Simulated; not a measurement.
# TaSb2: what a guessed cell relaxes into, part 3 of 3

The task: take a trial cell of TaSb2 to zero force and stress.

DFT PBE, scalar-relativistic, plane waves, PAW. The steps go on from the part before.

**5. Relaxation repeated from the relaxed cell**

Input file input.yaml:

```yaml
crystal:
  lattice:
    - [3.2840134808, 0.0, 0.0]
    - [-1.6420067404, 2.8440391007, 0.0]
    - [0.0, 0.0, 32.6344845982]
  atoms:
    - { symbol: Ta, position: [0.0, 0.0, 0.2757818948] }
    - { symbol: Sb, position: [0.3333333333, 0.6666666667, 0.2081338924] }
    - { symbol: Sb, position: [0.6666666667, 0.3333333333, 0.3434298973] }
  periodic: [true, true, false]
basis:
  ecutwfc: 420
kpoints:
  mp_grid: { grid: [18, 18, 1] }
hamiltonian:
  xc: pbe
scf:
  occupations: { method: gaussian, width: 0.1 }
output:
  forces: true
  stress: true
  eigenvalues: true
  write_density: true
  write_potential: true
  elf: true
  volumetric_format: npy
relax:
  adjacent_minimum: "off"
  f_tol: 0.01
  max_steps: 80
  cell: { stress_2d_tol: 0.02 }
```

On the command line:

```sh
$ dft run input.yaml --threads 1 --pin off --max-ram 2048MiB --backend cpu --events-out ev --progress --plain --runs-dir out
```

The log of the run, cut to the lines that bear on the results:

```text
Warning: RAYON_NUM_THREADS=1 ignored (pool sized by the plan → 1); use --threads N
[...]
Pseudopotentials: kind: paw
Pseudopotential: Ta, paw, valence charge 13, recommended cutoff 420 eV (normal), Ta.paw
Pseudopotential: Sb, paw, valence charge 15, recommended cutoff 420 eV (normal), Sb.paw
Functional definition: PBE
[...]
Crystal: 3 atoms, lattice volume = 304.802 Å³
[...]
  F+E_penalty+E_count = -22900.91415959 eV   max|allowed force component| = 6.510e-4 eV/Å   (the final SCF, on the basis selected at the relaxed cell)
  cell:  # Å, volume = 304.8016 Å³
    - [3.284013480774966, 0.0, 0.0]
    - [-1.642006740387483, 2.84403910072168, 0.0]
    - [0.0, 0.0, 32.6344845982]
  atoms:
    - { symbol: Ta, position: [0.0, 0.0, 0.2757818948333333] }
    - { symbol: Sb, position: [0.3333333333333333, 0.6666666666666666, 0.20813389238333335] }
    - { symbol: Sb, position: [0.6666666666666666, 0.3333333333333333, 0.3434298972833334] }
```

Run time: 65 s. Hardware: 1 thread of Arm Neoverse V1, shared host; peak memory 0.62 GiB.

Step by step:

| step | energy from step 1 (eV/cell) | largest force component (eV/Å) | area (Å²) |
| --- | --- | --- | --- |
| 1 | 0.0000 | 0.0006 | 9.340 |
| 2 | 0.0000 | 0.0007 | 9.340 |

Step 1 is the start. The plane-wave basis is chosen anew at step 2, where the geometry repeats and the energy can jump.

|  | before | after |
| --- | --- | --- |
| a (Å) | 3.284 | 3.284 |
| b (Å) | 3.284 | 3.284 |
| γ (°) | 120.0 | 120.0 |
| area (Å²/atom) | 3.11 | 3.11 |
| thickness between outermost nuclei (Å) | 4.42 | 4.42 |
| shortest distance (Å) | 2.910 | 2.910 |
| layer group | p-3m1 (No. 72) | p-3m1 (No. 72) |

Density in a lattice plane of the grid's cell (edges 3.28 and 32.63 Å, at 0.000 of the third edge), which holds Ta.

Ten even steps from ' ' (0.00 e/Å³) to '@' (1.87 e/Å³):
```
            
            
            
            
            
            
            
            
            
            
            
            
    ..::..  
@@==......==
##--......--
    ..::..  
            
            
            
            
```
Columns run along the first of these edges and rows up along the second, over one cell in 6 and 20 even steps from the bottom left corner. Atoms in the plane (fractional): Ta at (0.00, 0.28).

ELF in the same plane.

Values, 12 rows by 6 columns:
```
0.00 0.00 0.00 0.00 0.00 0.00
0.00 0.00 0.00 0.00 0.00 0.00
0.00 0.00 0.00 0.00 0.00 0.00
0.00 0.00 0.00 0.00 0.00 0.00
0.00 0.00 0.00 0.00 0.00 0.00
0.00 0.00 0.00 0.00 0.00 0.00
0.01 0.01 0.06 0.12 0.06 0.01
0.37 0.44 0.37 0.32 0.37 0.44
0.55 0.27 0.27 0.47 0.27 0.27
0.04 0.12 0.48 0.66 0.48 0.12
0.00 0.00 0.00 0.00 0.00 0.00
0.00 0.00 0.00 0.00 0.00 0.00
```
Columns run along the first of these edges and rows up along the second, over one cell in 6 and 12 even steps from the bottom left corner. Atoms in the plane (fractional): Ta at (0.00, 0.28).

Both are smooth fields of the valence electrons: close to the nuclei they are not physical.

Outside the cores ELF peaks at 0.87 beside Sb, off the lines to its neighbours, 1.6 Å from Sb; 0.50 on the Sb–Ta line, 1.4 Å from Sb.

**6. Changed: hubbard.sites [{species: Ta, l: d, u_eff: 3.0}], hubbard.double_counting fll, mixing.algorithm broyden, mixing.beta 0.5, mixing.ndim 2**

Edit input.yaml of step 5 so:

```diff
@@ -16,16 +16,9 @@
   xc: pbe
+  hubbard: { sites: [{ species: Ta, l: d, u_eff: 3.0 }], double_counting: fll }
 scf:
   occupations: { method: gaussian, width: 0.1 }
+  mixing: { algorithm: broyden, beta: 0.5, ndim: 2 }
 output:
   forces: true
+  eigenvalues: true
   stress: true
-  eigenvalues: true
-  write_density: true
-  write_potential: true
-  elf: true
-  volumetric_format: npy
-relax:
-  adjacent_minimum: "off"
-  f_tol: 0.01
-  max_steps: 80
-  cell: { stress_2d_tol: 0.02 }
```

On the command line:

```sh
$ dft run input.yaml --threads 1 --pin off --max-ram 2048MiB --backend cpu --events-out ev --progress --plain --runs-dir out
```

The log of the run, cut to the lines that bear on the results:

```text
Warning: RAYON_NUM_THREADS=1 ignored (pool sized by the plan → 1); use --threads N
Ta: projections on atomic orbitals take those of the free atom [Kr 4d10 4f14] 5s2 5p6 5d3 6s2, of charge +0.00 (hamiltonian.pseudopotentials.projection_atoms); the dataset's partial waves leave at most 6.0e-5 of an orbital's norm unspanned inside its sphere
[...]
  atom   2  Sb    -0.00000000     0.00000000    -0.07614726
  atom   3  Sb     0.00000000    -0.00000000     0.07614726
[...]
--- 2D stress c σ (N/m, compression-positive) ---
        0.603698      -0.000000       0.000000
        0.000000       0.603698       0.000000
        0.000000       0.000000       0.000000
  P = ½ c Tr σ = 0.6037 N/m
--- Band table (eV; the first three rows and the last of 37) ---
[... band rows left out ...]
[...]
  the weakly bound empty levels are not read free of the cell's end (hubbard_term)
Occupation matrices written to <dir>
```

Wall time 29 s (1 thread of Arm Neoverse V1, shared host); peak memory 0.75 GiB.

| run | ending | energy change | gap (eV) | force (eV/Å) | cycles | time |
| --- | --- | --- | --- | --- | --- | --- |
| step 5 | converged | 0 | 0.00 | 0.00 | - | 65 s |
| variant | converged | +1.20 eV/atom (U changed: no physical gain or loss) | 0.00 | 0.08 | 11 | 29 s |

Changing the Hubbard U and mixing moves the energy by +1.20 eV/atom, and the largest force goes from 0.00 to 0.08 eV/Å. The U term adds an energy of its own, so the shift says nothing about which run is better.

**7. Results**

This closing draws on all 3 parts. Changes of volume or cell count from the first structure of part 1.

| quantity | value |
| --- | --- |
| symmetry at the end (tolerance 0.05 Å) | layer group p-3m1 (No. 72) |
| relaxed cell | a = 3.284 Å, b = 3.284 Å, γ = 120.0° |
| area | 3.11 Å²/atom |
| thickness between outermost nuclei | 4.42 Å |
| energy over the elements | +0.11 eV/atom |
| gap on the mesh | none (metal) |

What this shows: The layer group p-3m1 (No. 72) is kept, and the area per atom shrinks by 41.8 % from the first guess. The formation energy is positive, so the separate elements lie lower. No finished test with a distortion of lower symmetry is shown, so the end may be a saddle point. Spin-orbit coupling is left out for Sb, Ta. The last relaxation has no spin, and with this many d or unpaired electrons a magnetic state may lie lower.
